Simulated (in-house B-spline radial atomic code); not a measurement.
**Lr⁵⁵⁺: binding energies from hole states**

Wanted: ΔSCF binding energies of Lr⁵⁵⁺.

Program: in-house B-spline radial atomic code version 1. Level of theory: Dirac-Hartree-Fock, average of configuration, Fermi nucleus, basis-set limit. These are calculated values, not measurements, unless marked.

**1. What is computed**

```
element       : lawrencium (Z = 103)
charge        : +55
electrons     : 48
configuration : [Kr] 4d10 4f2
Hamiltonian   : Dirac-Coulomb
nucleus       : Fermi, rms radius 5.947 fm
```

Outer shells as boxes (Hund's rule):

[Kr] 4d10 4f2
```
[Kr] core
4d [↑↓][↑↓][↑↓][↑↓][↑↓]
4f [↑ ][↑ ][  ][  ][  ][  ][  ]
```

The boxes draw the filling by Hund's rule, which heavy ions in jj coupling don't follow; these runs average over all states of the configuration.

The run's settings:

```ini
Z = 103
electrons = 48.0
configuration = [Kr] 4d10 4f2
hamiltonian = dirac
method = hf
spin_polarised = False
nucleus = fermi
rms_radius = 5.946506266393366
mass_number = 266
atomic_mass = 266.119874
speed_of_light = 137.035999084
```

From the earlier run of the reference: total energy -35537.492342 hartree. Levels, eight at most:

```
orbital  occupation  energy (eV)  <r> (bohr)
  3d5/2           6     -7691.32      0.1210
  4s1/2           2     -4725.65      0.2531
  4p1/2           2     -4517.95      0.2485
  4p3/2           4     -3992.42      0.2797
  4d3/2           4     -3672.71      0.2683
  4d5/2           6     -3575.08      0.2769
  4f5/2    0.857143     -3218.88      0.2495
  4f7/2     1.14286     -3189.13      0.2532
```

**2. The 3d5/2 hole**

In configurations, a minus sign after the shell means j = l − 1/2 and a plus sign j = l + 1/2; the count of electrons follows.

Settings: those of step 1 with these lines changed.

```diff
@@ -1,4 +1,4 @@
 Z = 103
-electrons = 48.0
-configuration = [Kr] 4d10 4f2
+electrons = 47.0
+configuration = 1s2 2s2 2p6 3s2 3p6 3d-4 3d+5 4s2 4p6 4d10 4f2
 hamiltonian = dirac
```

From the run's result record (rounded, not every field):

```text
{
  "status": "converged",
  "iterations": 8,
  "energy [hartree]": {"total": -35255.2957938, "kinetic": 47083.8819041, "nuclear": -89022.2149914, "coulomb": 7126.22137148, "exact_exchange": -443.184077905},
  "breit [hartree]": {"gaunt": 62.04239, "retardation": -6.330832, "frequency_dependence": -1.734186},
  "qed [hartree]": {"self_energy": 56.49292, "uehling": -17.06898, "wichmann_kroll": 1.01784},
  "recoil [hartree]": 0.04033879,
  "total_with_corrections [hartree]": -35160.8363082,
  "orbitals [hartree, bohr; first row names the columns]": [
    ["name", "occ", "eps", "<r>"],
    ["1s1/2", 2.0, -5777.9159, 0.011431],
    ["2s1/2", 2.0, -1226.0011, 0.047006],
    ["2p1/2", 2.0, -1190.239, 0.037376],
    ["2p3/2", 4.0, -938.66338, 0.049154],
    ["3s1/2", 2.0, -402.29156, 0.12216],
    ["3p1/2", 2.0, -386.27694, 0.11386],
    ["3p3/2", 4.0, -324.49015, 0.13401],
    ["3d3/2", 4.0, -300.60235, 0.11466],
    ["3d5/2", 5.0, -289.00574, 0.12091],
    ["4s1/2", 2.0, -177.66126, 0.25149],
    ["4p1/2", 2.0, -170.11137, 0.24662],
    ["4p3/2", 4.0, -150.4273, 0.27749],
    ["4d3/2", 4.0, -138.86334, 0.2656],
    ["4d5/2", 6.0, -135.12655, 0.2736],
    ["4f5/2", 0.85714, -122.35427, 0.24597],
    ["4f7/2", 1.1429, -121.11322, 0.24995]
  ],
  "sum_r [bohr^k]": {"-1": 864.6816, "1": 7.766176, "2": 1.925336},
  "energy_minus_base [hartree]": 282.196548,
  "energy_minus_base_with_corrections [hartree]": 281.824869
}
```

Wall time 0.83 s (1 thread, shared host).

energy_minus_base is the energy less that of the reference run.

**3. The 4s hole**

Settings: those of step 2 with these lines changed.

```diff
@@ -2,3 +2,3 @@
 electrons = 47.0
-configuration = 1s2 2s2 2p6 3s2 3p6 3d-4 3d+5 4s2 4p6 4d10 4f2
+configuration = 1s2 2s2 2p6 3s2 3p6 3d10 4s1 4p6 4d10 4f2
 hamiltonian = dirac
```

From the record:

```text
{
  "status": "converged",
  "iterations": 8,
  "energy [hartree]": {"total": -35363.9112074, "kinetic": 47109.5874523, "nuclear": -89243.5906307, "coulomb": 7217.52509821, "exact_exchange": -447.433127234},
  "breit [hartree]": {"gaunt": 62.21082, "retardation": -6.358391, "frequency_dependence": -1.742986},
  "qed [hartree]": {"self_energy": 56.20683, "uehling": -16.97341, "wichmann_kroll": 1.012558},
  "recoil [hartree]": 0.04013496,
  "total_with_corrections [hartree]": -35269.5156515,
  "orbitals [hartree, bohr; first row names the columns]": [
    ["name", "occ", "eps", "<r>"],
    ["1s1/2", 2.0, -5774.7629, 0.011431],
    ["2s1/2", 2.0, -1222.455, 0.047021],
    ["2p1/2", 2.0, -1186.7062, 0.037377],
    ["2p3/2", 4.0, -935.31789, 0.049179],
    ["3s1/2", 2.0, -400.0018, 0.12253],
    ["3p1/2", 2.0, -383.81442, 0.11415],
    ["3p3/2", 4.0, -322.65557, 0.13435],
    ["3d3/2", 4.0, -298.05965, 0.1151],
    ["3d5/2", 6.0, -286.6357, 0.12083],
    ["4s1/2", 1.0, -177.04731, 0.25222],
    ["4p1/2", 2.0, -169.04778, 0.24761],
    ["4p3/2", 4.0, -149.57531, 0.27872],
    ["4d3/2", 4.0, -138.08331, 0.26696],
    ["4d5/2", 6.0, -134.44947, 0.2754],
    ["4f5/2", 0.85714, -121.59522, 0.24779],
    ["4f7/2", 1.1429, -120.48151, 0.25148]
  ],
  "sum_r [bohr^k]": {"-1": 866.8285, "1": 7.666861, "2": 1.887392},
  "energy_minus_base [hartree]": 173.581134,
  "energy_minus_base_with_corrections [hartree]": 173.145526
}
```

Run time: 0.75 s. Hardware: 1 thread, shared host.

**4. The 4p1/2 hole**

Settings: those of step 3 with these lines changed.

```diff
@@ -2,3 +2,3 @@
 electrons = 47.0
-configuration = 1s2 2s2 2p6 3s2 3p6 3d10 4s1 4p6 4d10 4f2
+configuration = 1s2 2s2 2p6 3s2 3p6 3d10 4s2 4p-1 4p+4 4d10 4f2
 hamiltonian = dirac
```

From the record:

```text
{
  "status": "converged",
  "iterations": 8,
  "energy [hartree]": {"total": -35371.5523845, "kinetic": 47120.7493326, "nuclear": -89258.2360141, "coulomb": 7213.87826942, "exact_exchange": -447.943972402},
  "breit [hartree]": {"gaunt": 62.06417, "retardation": -6.348141, "frequency_dependence": -1.750172},
  "qed [hartree]": {"self_energy": 56.42718, "uehling": -17.04106, "wichmann_kroll": 1.01591},
  "recoil [hartree]": 0.04050888,
  "total_with_corrections [hartree]": -35277.1439885,
  "orbitals [hartree, bohr; first row names the columns]": [
    ["name", "occ", "eps", "<r>"],
    ["1s1/2", 2.0, -5775.1514, 0.01143],
    ["2s1/2", 2.0, -1222.6949, 0.047012],
    ["2p1/2", 2.0, -1186.7653, 0.037382],
    ["2p3/2", 4.0, -935.48538, 0.049175],
    ["3s1/2", 2.0, -400.19628, 0.1224],
    ["3p1/2", 2.0, -383.75359, 0.11426],
    ["3p3/2", 4.0, -322.75255, 0.13435],
    ["3d3/2", 4.0, -298.10035, 0.11508],
    ["3d5/2", 6.0, -286.71719, 0.12082],
    ["4s1/2", 2.0, -176.68033, 0.25239],
    ["4p1/2", 1.0, -169.47182, 0.24742],
    ["4p3/2", 4.0, -149.79621, 0.27852],
    ["4d3/2", 4.0, -137.90674, 0.26707],
    ["4d5/2", 6.0, -134.54161, 0.2753],
    ["4f5/2", 0.85714, -121.55667, 0.24773],
    ["4f7/2", 1.1429, -120.53428, 0.25143]
  ],
  "sum_r [bohr^k]": {"-1": 866.9726, "1": 7.670334, "2": 1.888781},
  "energy_minus_base [hartree]": 165.939957,
  "energy_minus_base_with_corrections [hartree]": 165.517189
}
```

Run time: 0.87 s. Hardware: 1 thread, shared host.

**5. The 4p3/2 hole**

Settings: those of step 4 with these lines changed.

```diff
@@ -2,3 +2,3 @@
 electrons = 47.0
-configuration = 1s2 2s2 2p6 3s2 3p6 3d10 4s2 4p-1 4p+4 4d10 4f2
+configuration = 1s2 2s2 2p6 3s2 3p6 3d10 4s2 4p-2 4p+3 4d10 4f2
 hamiltonian = dirac
```

From the record:

```text
{
  "status": "converged",
  "iterations": 8,
  "energy [hartree]": {"total": -35390.8408251, "kinetic": 47200.3670109, "nuclear": -89371.6202252, "coulomb": 7229.21473969, "exact_exchange": -448.80235054},
  "breit [hartree]": {"gaunt": 62.24019, "retardation": -6.349267, "frequency_dependence": -1.711259},
  "qed [hartree]": {"self_energy": 56.44389, "uehling": -17.06236, "wichmann_kroll": 1.017395},
  "recoil [hartree]": 0.0402384,
  "total_with_corrections [hartree]": -35296.2219987,
  "orbitals [hartree, bohr; first row names the columns]": [
    ["name", "occ", "eps", "<r>"],
    ["1s1/2", 2.0, -5774.3421, 0.011431],
    ["2s1/2", 2.0, -1222.2178, 0.047016],
    ["2p1/2", 2.0, -1186.4062, 0.037378],
    ["2p3/2", 4.0, -934.97784, 0.049183],
    ["3s1/2", 2.0, -399.82472, 0.12244],
    ["3p1/2", 2.0, -383.55446, 0.11416],
    ["3p3/2", 4.0, -322.34412, 0.13453],
    ["3d3/2", 4.0, -297.78388, 0.11512],
    ["3d5/2", 6.0, -286.34566, 0.12085],
    ["4s1/2", 2.0, -176.5209, 0.2524],
    ["4p1/2", 2.0, -169.1076, 0.24768],
    ["4p3/2", 3.0, -149.68796, 0.27853],
    ["4d3/2", 4.0, -137.98514, 0.26711],
    ["4d5/2", 6.0, -134.23462, 0.27556],
    ["4f5/2", 0.85714, -121.44072, 0.24806],
    ["4f7/2", 1.1429, -120.29449, 0.25172]
  ],
  "sum_r [bohr^k]": {"-1": 868.0737, "1": 7.643156, "2": 1.872719},
  "energy_minus_base [hartree]": 146.651516,
  "energy_minus_base_with_corrections [hartree]": 146.439179
}
```

Wall time 0.8 s (1 thread, shared host).

**6. The 4d3/2 hole**

Settings: those of step 5 with these lines changed.

```diff
@@ -2,3 +2,3 @@
 electrons = 47.0
-configuration = 1s2 2s2 2p6 3s2 3p6 3d10 4s2 4p-2 4p+3 4d10 4f2
+configuration = 1s2 2s2 2p6 3s2 3p6 3d10 4s2 4p6 4d-3 4d+6 4f2
 hamiltonian = dirac
```

From the record:

```text
{
  "status": "converged",
  "iterations": 8,
  "energy [hartree]": {"total": -35402.6011187, "kinetic": 47213.9311644, "nuclear": -89391.125571, "coulomb": 7224.33838626, "exact_exchange": -449.745098434},
  "breit [hartree]": {"gaunt": 62.3091, "retardation": -6.369494, "frequency_dependence": -1.739546},
  "qed [hartree]": {"self_energy": 56.48836, "uehling": -17.06263, "wichmann_kroll": 1.017461},
  "recoil [hartree]": 0.04030548,
  "total_with_corrections [hartree]": -35307.9175563,
  "orbitals [hartree, bohr; first row names the columns]": [
    ["name", "occ", "eps", "<r>"],
    ["1s1/2", 2.0, -5774.2466, 0.011431],
    ["2s1/2", 2.0, -1222.375, 0.047017],
    ["2p1/2", 2.0, -1186.4432, 0.037379],
    ["2p3/2", 4.0, -935.1948, 0.049181],
    ["3s1/2", 2.0, -399.99864, 0.12242],
    ["3p1/2", 2.0, -383.67606, 0.11414],
    ["3p3/2", 4.0, -322.54943, 0.13437],
    ["3d3/2", 4.0, -297.84539, 0.11525],
    ["3d5/2", 6.0, -286.5269, 0.12083],
    ["4s1/2", 2.0, -176.77609, 0.25239],
    ["4p1/2", 2.0, -168.96738, 0.24765],
    ["4p3/2", 4.0, -149.73398, 0.27859],
    ["4d3/2", 3.0, -138.05698, 0.26689],
    ["4d5/2", 6.0, -134.46019, 0.27543],
    ["4f5/2", 0.85714, -121.37238, 0.24784],
    ["4f7/2", 1.1429, -120.41807, 0.25163]
  ],
  "sum_r [bohr^k]": {"-1": 868.2631, "1": 7.652695, "2": 1.877794},
  "energy_minus_base [hartree]": 134.891223,
  "energy_minus_base_with_corrections [hartree]": 134.743621
}
```

Run time: 0.86 s. Hardware: 1 thread, shared host.

Radial density 4πr²n(r) and radial functions P(r) = rR(r):

```
r (bohr)      4πr²n    4d5/2   4f7/2
0.000993      43.04   0.0001  0.0000
 0.00143      64.18   0.0002  0.0000
 0.00205      91.30   0.0005  0.0000
 0.00295      123.0   0.0014  0.0000
 0.00423      152.7   0.0037  0.0000
 0.00609      170.7   0.0101  0.0001
 0.00875      168.0   0.0264  0.0005
  0.0126      151.8   0.0671  0.0019
  0.0181      151.5   0.1599  0.0068
  0.0260      184.3   0.3519  0.0234
  0.0373      204.0   0.6876  0.0746
  0.0536      173.7   1.1302  0.2161
  0.0770      177.8   1.3914  0.5447
   0.111      187.8   0.9012  1.1459
   0.159      106.7  -0.5630  1.8554
   0.229      99.66  -2.0103  2.1495
   0.329      64.34  -1.8935  1.5585
   0.472      8.115  -0.7347  0.5902
   0.679     0.1152  -0.0946  0.0857
   0.975  8.897e-05  -0.0027  0.0032
```

Clear maxima of the radial density (full grid of the record): 0.0073, 0.037, 0.092, 0.23 bohr.

**7. The 4d5/2 hole**

Settings: those of step 6 with these lines changed.

```diff
@@ -2,3 +2,3 @@
 electrons = 47.0
-configuration = 1s2 2s2 2p6 3s2 3p6 3d10 4s2 4p6 4d-3 4d+6 4f2
+configuration = 1s2 2s2 2p6 3s2 3p6 3d10 4s2 4p6 4d-4 4d+5 4f2
 hamiltonian = dirac
```

From the record:

```text
{
  "status": "converged",
  "iterations": 8,
  "energy [hartree]": {"total": -35406.1800429, "kinetic": 47224.9873897, "nuclear": -89409.6440769, "coulomb": 7228.38727818, "exact_exchange": -449.910633924},
  "breit [hartree]": {"gaunt": 62.35898, "retardation": -6.369625, "frequency_dependence": -1.736687},
  "qed [hartree]": {"self_energy": 56.48006, "uehling": -17.06234, "wichmann_kroll": 1.017445},
  "recoil [hartree]": 0.04030902,
  "total_with_corrections [hartree]": -35311.4518925,
  "orbitals [hartree, bohr; first row names the columns]": [
    ["name", "occ", "eps", "<r>"],
    ["1s1/2", 2.0, -5774.064, 0.011431],
    ["2s1/2", 2.0, -1222.2305, 0.047018],
    ["2p1/2", 2.0, -1186.361, 0.037382],
    ["2p3/2", 4.0, -935.00199, 0.049181],
    ["3s1/2", 2.0, -399.90942, 0.12243],
    ["3p1/2", 2.0, -383.61255, 0.11415],
    ["3p3/2", 4.0, -322.44989, 0.13437],
    ["3d3/2", 4.0, -297.86221, 0.11511],
    ["3d5/2", 6.0, -286.37193, 0.12099],
    ["4s1/2", 2.0, -176.72962, 0.25242],
    ["4p1/2", 2.0, -169.18827, 0.24769],
    ["4p3/2", 4.0, -149.57044, 0.27869],
    ["4d3/2", 4.0, -138.04725, 0.26707],
    ["4d5/2", 5.0, -134.3981, 0.27537],
    ["4f5/2", 0.85714, -121.47337, 0.24801],
    ["4f7/2", 1.1429, -120.26313, 0.25163]
  ],
  "sum_r [bohr^k]": {"-1": 868.4429, "1": 7.645672, "2": 1.873558},
  "energy_minus_base [hartree]": 131.312299,
  "energy_minus_base_with_corrections [hartree]": 131.209285
}
```

Run time: 0.7 s. Hardware: 1 thread, shared host.

**8. The 4f hole**

Settings: those of step 7 with these lines changed.

```diff
@@ -2,3 +2,3 @@
 electrons = 47.0
-configuration = 1s2 2s2 2p6 3s2 3p6 3d10 4s2 4p6 4d-4 4d+5 4f2
+configuration = 1s2 2s2 2p6 3s2 3p6 3d10 4s2 4p6 4d10 4f1
 hamiltonian = dirac
```

From the record:

```text
{
  "status": "converged",
  "iterations": 8,
  "energy [hartree]": {"total": -35419.9135061, "kinetic": 47240.1740768, "nuclear": -89433.2182114, "coulomb": 7226.50900308, "exact_exchange": -453.378374567},
  "breit [hartree]": {"gaunt": 62.44466, "retardation": -6.38306, "frequency_dependence": -1.738912},
  "qed [hartree]": {"self_energy": 56.48679, "uehling": -17.06171, "wichmann_kroll": 1.017409},
  "recoil [hartree]": 0.04034656,
  "total_with_corrections [hartree]": -35325.1079823,
  "orbitals [hartree, bohr; first row names the columns]": [
    ["name", "occ", "eps", "<r>"],
    ["1s1/2", 2.0, -5773.829, 0.011431],
    ["2s1/2", 2.0, -1222.1286, 0.047024],
    ["2p1/2", 2.0, -1186.188, 0.037386],
    ["2p3/2", 4.0, -934.94172, 0.049191],
    ["3s1/2", 2.0, -400.13535, 0.12244],
    ["3p1/2", 2.0, -383.80052, 0.11417],
    ["3p3/2", 4.0, -322.68209, 0.13439],
    ["3d3/2", 4.0, -298.01137, 0.11513],
    ["3d5/2", 6.0, -286.60501, 0.12085],
    ["4s1/2", 2.0, -176.95337, 0.2523],
    ["4p1/2", 2.0, -169.33381, 0.24756],
    ["4p3/2", 4.0, -149.83718, 0.27847],
    ["4d3/2", 4.0, -138.12919, 0.26692],
    ["4d5/2", 6.0, -134.49696, 0.27534],
    ["4f5/2", 0.42857, -121.6633, 0.24769],
    ["4f7/2", 0.57143, -120.5507, 0.25137]
  ],
  "sum_r [bohr^k]": {"-1": 868.6718, "1": 7.668004, "2": 1.887734},
  "energy_minus_base [hartree]": 117.578835,
  "energy_minus_base_with_corrections [hartree]": 117.553195
}
```

Wall time 0.7 s (1 thread, shared host).

**9. What the holes cost**

| hole | ΔSCF (eV) | with Breit, QED, recoil (eV) | −ε of the parent (eV) | −ε less ΔSCF (eV) |
| --- | --- | --- | --- | --- |
| 3d5/2 | 7678.96 | 7668.85 | 7691.32 | 12.36 |
| 4s | 4723.38 | 4711.53 | 4725.65 | 2.27 |
| 4p1/2 | 4515.46 | 4503.95 | 4517.95 | 2.49 |
| 4p3/2 | 3990.59 | 3984.81 | 3992.42 | 1.83 |
| 4d3/2 | 3670.58 | 3666.56 | 3672.71 | 2.13 |
| 4d5/2 | 3573.19 | 3570.39 | 3575.08 | 1.89 |
| 4f | 3199.48 | 3198.79 | - | - |

**Reading.** Relaxation of the remaining electrons brings each binding energy under −ε, by 12.4 eV for 3d5/2 and 1.89 eV for 4d5/2. A dash stands where an open shell is averaged over j, so that no single parent level belongs to the hole. Values are for the free ion, measured from the vacuum level.
